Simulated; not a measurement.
Write the native input for the program that does the following.

| Property | Result |
| --- | --- |
| Task | relaxation of cell and atoms |
| Functional | PBEsol |
| Potentials or basis | built-in PAW |
| Cutoff | 420 eV (not typed: the program's choice for these potentials) |
| k mesh | 8 × 8 × 4 |
| Occupations | fermi-dirac, width 0.05 eV |
| Spin | collinear spin, ferromagnetic start |
| Starting moments | [0.0, 0.0, 4.0, 0.0] μB |

The system is LiMnSe2.

```
Se Mn Li
1.0
     3.99342    0.00000    0.00000
    -1.99671    3.45840    0.00000
     0.00000    0.00000    6.57119
Se Mn Li
2 1 1
Direct
  0.66667 0.33333 0.49326
  0.33333 0.66667 0.99060
  0.33333 0.66667 0.34165
  0.00000 0.00000 0.82270
```

The cell comes from a database or a generator and needn't be the stable form of this composition.

One way to write it, as run:

input.yaml

```yaml
crystal:
  lattice:
    - [3.9934220866, 0.0, 0.0]
    - [-1.9967110433, 3.458404975, 0.0]
    - [0.0, 0.0, 6.571191]
  atoms:
    - { symbol: Se, position: [0.6666666667, 0.3333333333, 0.493259] }
    - { symbol: Se, position: [0.3333333333, 0.6666666667, 0.990595] }
    - { symbol: Mn, position: [0.3333333333, 0.6666666667, 0.341646], spin: 4.0 }
    - { symbol: Li, position: [0.0, 0.0, 0.8227] }
hamiltonian:
  xc: pbesol
  pseudopotentials: { kind: paw }
magnetization:
  spin_polarized: true
kpoints:
  mp_grid: { grid: [8, 8, 4] }
scf:
  occupations: { method: fermi_dirac, width: 0.05 }
output:
  forces: true
  stress: true
  eigenvalues: true
relax:
  f_tol: 0.01
  max_steps: 40
  cell: { stress_tol: 0.05 }
```

Potentials or basis: built-in PAW.

Launch:

```sh
$ dft run input.yaml --threads 2 --pin off --max-ram 5632MiB --backend cpu --events-out ev --progress --plain --runs-dir out
```

Results of the run:

```json
{
  "Relaxed volume": "21.12 Å³/atom",
  "Relaxed cell": "a = 3.888 Å, b = 3.888 Å, c = 6.454 Å, α = 90.00°, β = 90.00°, γ = 120.00°",
  "Space group after relaxing (to 0.05 Å)": "P3m1 (No. 156)",
  "Energy gained by relaxing": "11.9 meV/atom",
  "Ionic steps": "7",
  "Pressure after relaxing": "0.0 GPa",
  "Band gap on the k mesh": "none (metal or under the smearing width)",
  "Net moment": "4.00 μB per cell",
  "Absolute moment": "4.26 μB per cell",
  "Site moments": "Se -0.02, -0.06; Mn +3.48; Li +0.02 μB"
}
```

Caveat: the plane-wave basis is chosen anew once the cell has moved, so the energies of steps on either side of that aren't comparable; a cell with one magnetic atom can't hold antiferromagnetic order, which such compounds often take; semilocal functionals often make such compounds metallic where correlation or magnetic order opens a gap, which also shifts bond lengths; the PAW data sets come from PBE, with cores solved anew for the run's functional, which leaves a small shift of forces and pressure.

Run time: 76 s on 2 threads of Arm Neoverse V2, with other jobs on the host, peak memory 0.48 GiB.
